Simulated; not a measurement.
## Molecular dynamics of Al4Ag3P8Se24, charge -1

Input file:

```yaml
crystal:
  lattice:
    - [1.151419, 5.570318, 7.092436]
    - [1.151419, -5.570318, 7.092436]
    - [12.854832, 0.0, 0.0]
  atoms:
    - { symbol: Al, position: [0.832937, 0.167063, 0.25] }
    - { symbol: Ag, position: [0.167016, 0.832984, 0.25] }
    - { symbol: P, position: [0.4206095, 0.4208565, 0.2643138] }
    - { symbol: P, position: [0.0791435, 0.0793905, 0.9856863] }
    - { symbol: Se, position: [0.2218225, 0.5344455, 0.1723752] }
    - { symbol: Se, position: [0.555303, 0.200436, 0.2042555] }
    - { symbol: Se, position: [0.299564, 0.944697, 0.0457445] }
    - { symbol: Se, position: [0.9655545, 0.2781775, 0.0776248] }
    - { symbol: Se, position: [0.357581, 0.39953, 0.9385675] }
    - { symbol: Se, position: [0.10047, 0.142419, 0.3114325] }
    - { symbol: Al, position: [0.832937, 0.167063, 0.75] }
    - { symbol: P, position: [0.4206095, 0.4208565, 0.7643138] }
    - { symbol: P, position: [0.0791435, 0.0793905, 0.4856862] }
    - { symbol: Se, position: [0.2218225, 0.5344455, 0.6723752] }
    - { symbol: Se, position: [0.555303, 0.200436, 0.7042555] }
    - { symbol: Se, position: [0.299564, 0.944697, 0.5457445] }
    - { symbol: Se, position: [0.9655545, 0.2781775, 0.5776247] }
    - { symbol: Se, position: [0.357581, 0.39953, 0.4385675] }
    - { symbol: Se, position: [0.10047, 0.142419, 0.8114325] }
    - { symbol: Al, position: [0.332937, 0.667063, 0.5] }
    - { symbol: Ag, position: [0.667016, 0.332984, 0.5] }
    - { symbol: P, position: [0.9206095, 0.9208565, 0.5143137] }
    - { symbol: P, position: [0.5791435, 0.5793905, 0.2356862] }
    - { symbol: Se, position: [0.7218225, 0.0344455, 0.4223752] }
    - { symbol: Se, position: [0.055303, 0.700436, 0.4542555] }
    - { symbol: Se, position: [0.799564, 0.444697, 0.2957445] }
    - { symbol: Se, position: [0.4655545, 0.7781775, 0.3276248] }
    - { symbol: Se, position: [0.857581, 0.89953, 0.1885675] }
    - { symbol: Se, position: [0.60047, 0.642419, 0.5614325] }
    - { symbol: Al, position: [0.332937, 0.667063, 0.0] }
    - { symbol: Ag, position: [0.667016, 0.332984, 0.0] }
    - { symbol: P, position: [0.9206095, 0.9208565, 0.0143137] }
    - { symbol: P, position: [0.5791435, 0.5793905, 0.7356862] }
    - { symbol: Se, position: [0.7218225, 0.0344455, 0.9223752] }
    - { symbol: Se, position: [0.055303, 0.700436, 0.9542555] }
    - { symbol: Se, position: [0.799564, 0.444697, 0.7957445] }
    - { symbol: Se, position: [0.4655545, 0.7781775, 0.8276247] }
    - { symbol: Se, position: [0.857581, 0.89953, 0.6885675] }
    - { symbol: Se, position: [0.60047, 0.642419, 0.0614325] }
total_charge: -1
basis:
  ecutwfc: 420.0
kpoints:
  mp_grid: { grid: [1, 1, 1] }
hamiltonian:
  xc: lda
scf:
  occupations: { method: fermi_dirac, width: 0.05 }
  lower_state_search: "off"
md:
  timestep: 3.0
  n_steps: 400
  ensemble: nvt_nose_hoover
  temperature: 700.0
  initial_velocities: maxwell_boltzmann
  seed: 275534
  nose_hoover: { tau: 100.0, chain_length: 5 }
```

Launched with:

```bash
$ dft run input.yaml --threads 4 --pin off --max-ram 10240MiB --backend cpu --events-out ev --progress --plain --runs-dir out
```

It starts from an unrelaxed structure (largest force component 0.71 eV/Å).

Output, in part (step lines):

```
md step     0: t =     0.00 fs  T =   700.0 K  F+E_penalty+E_count = -159434.89538512 eV  E_kin = 3.438316 eV  conserved = -159431.45706915 eV  (10 SCF iters)
md step     1: t =     3.00 fs  T =   699.8 K  F+E_penalty+E_count = -159434.89437507 eV  E_kin = 3.437197 eV  conserved = -159431.45717809 eV  (8 SCF iters)
md step     2: t =     6.00 fs  T =   682.5 K  F+E_penalty+E_count = -159434.80877376 eV  E_kin = 3.352434 eV  conserved = -159431.45636065 eV  (8 SCF iters)
md step     3: t =     9.00 fs  T =   651.3 K  F+E_penalty+E_count = -159434.65354123 eV  E_kin = 3.199092 eV  conserved = -159431.45465105 eV  (8 SCF iters)
md step     4: t =    12.00 fs  T =   611.9 K  F+E_penalty+E_count = -159434.45739451 eV  E_kin = 3.005803 eV  conserved = -159431.45235907 eV  (8 SCF iters)
md step     5: t =    15.00 fs  T =   572.0 K  F+E_penalty+E_count = -159434.25757606 eV  E_kin = 2.809452 eV  conserved = -159431.45008099 eV  (5 SCF iters)
md step     6: t =    18.00 fs  T =   538.7 K  F+E_penalty+E_count = -159434.09043826 eV  E_kin = 2.645871 eV  conserved = -159431.44853892 eV  (4 SCF iters)
md step     7: t =    21.00 fs  T =   516.9 K  F+E_penalty+E_count = -159433.98042477 eV  E_kin = 2.539129 eV  conserved = -159431.44826242 eV  (4 SCF iters)
[... lines left out ...]
```

The steps, from the saved trajectory:

| time (fs) | T (K) | potential energy less start (eV) | conserved less start (meV/atom) |
| --- | --- | --- | --- |
| 0 | 700 | 0.000 | 0.00 |
| 39 | 493 | 1.068 | 0.06 |
| 78 | 421 | 1.676 | 0.10 |
| 117 | 630 | 1.103 | 0.11 |
| 156 | 507 | 1.991 | 0.15 |
| 195 | 479 | 2.399 | 0.19 |
| 234 | 575 | 2.325 | 0.19 |
| 273 | 589 | 2.600 | 0.26 |
| 312 | 573 | 2.973 | 0.31 |
| 351 | 627 | 2.994 | 0.31 |
| 390 | 559 | 3.599 | 0.32 |
| 429 | 696 | 3.242 | 0.34 |
| 468 | 698 | 3.480 | 0.40 |
| 507 | 698 | 3.621 | 0.40 |
| 546 | 831 | 3.028 | 0.36 |
| 585 | 702 | 3.520 | 0.29 |
| 624 | 691 | 3.390 | 0.39 |
| 663 | 701 | 3.041 | 0.31 |
| 702 | 642 | 2.921 | 0.30 |
| 741 | 598 | 2.670 | 0.24 |
| 780 | 631 | 2.154 | 0.19 |
| 819 | 567 | 2.290 | 0.24 |
| 858 | 532 | 2.487 | 0.26 |
| 897 | 628 | 2.197 | 0.24 |
| 936 | 591 | 2.593 | 0.30 |
| 975 | 597 | 2.787 | 0.29 |
| 1014 | 647 | 2.778 | 0.28 |
| 1053 | 644 | 3.007 | 0.33 |
| 1092 | 717 | 2.799 | 0.26 |
| 1131 | 670 | 3.149 | 0.25 |
| 1170 | 756 | 2.896 | 0.26 |

The run went to its last step. The conserved energy stayed within 0.42 meV per atom of its start (net change 0.38 meV per atom), so the integration is sound. A run of 1.2 ps of so small a system gives no equilibrium averages. Limits of this set-up: coarse k mesh, no spin, though dangling bonds at a vacancy may carry it, a small cell, in which the defect meets its images, charged cell in a uniform background, uncorrected.

Mean squared displacements from the first frame to the last, about the centre of mass: Al 0.08 Å², Ag 0.41 Å², P 0.12 Å², Se 0.11 Å².

Last frame:

```xyz
39
Lattice="1.1514 5.5703 7.0924 1.1514 -5.5703 7.0924 12.8548 0.0000 0.0000" Properties=species:S:1:pos:R:3
Al 4.645 3.635 7.209
Ag 4.472 -3.555 6.772
P 4.582 -0.009 6.226
P 12.759 0.066 1.195
Se 2.977 -1.718 5.352
Se 3.946 1.864 5.419
Se 1.962 -3.456 8.726
Se 2.779 3.770 8.729
Se 12.614 -0.355 5.396
Se 4.404 -0.627 1.889
Al 10.596 3.881 7.040
P 10.379 -0.010 5.860
P 6.389 -0.012 1.390
Se 9.262 -1.743 5.353
Se 9.955 1.969 5.003
Se 8.481 -3.671 8.934
Se 8.899 3.993 9.063
Se 6.578 -0.455 5.540
Se 10.856 -0.469 1.880
Al 7.552 -1.816 7.453
Ag 8.225 2.263 6.936
P 8.747 -0.006 13.177
P 4.074 -0.042 8.727
Se 6.348 3.754 5.397
Se 6.863 -3.633 5.323
Se 4.816 2.001 9.111
Se 5.455 -1.772 9.055
Se 4.327 -0.410 12.616
Se 8.389 0.107 8.785
Al 1.037 -1.824 6.990
Ag 1.729 2.039 6.730
P 2.222 0.134 13.192
P 10.458 -0.100 8.090
Se 12.757 3.816 5.612
Se 12.882 -3.737 5.369
Se 11.533 1.784 8.444
Se 11.656 -1.788 8.501
Se 10.847 -0.224 12.496
Se 1.908 -0.066 8.823
```

The run took 11 min on 4 threads of AMD EPYC 9R45 96-Core Processor (Zen 5), on a shared host, peak memory 1.3 GiB.
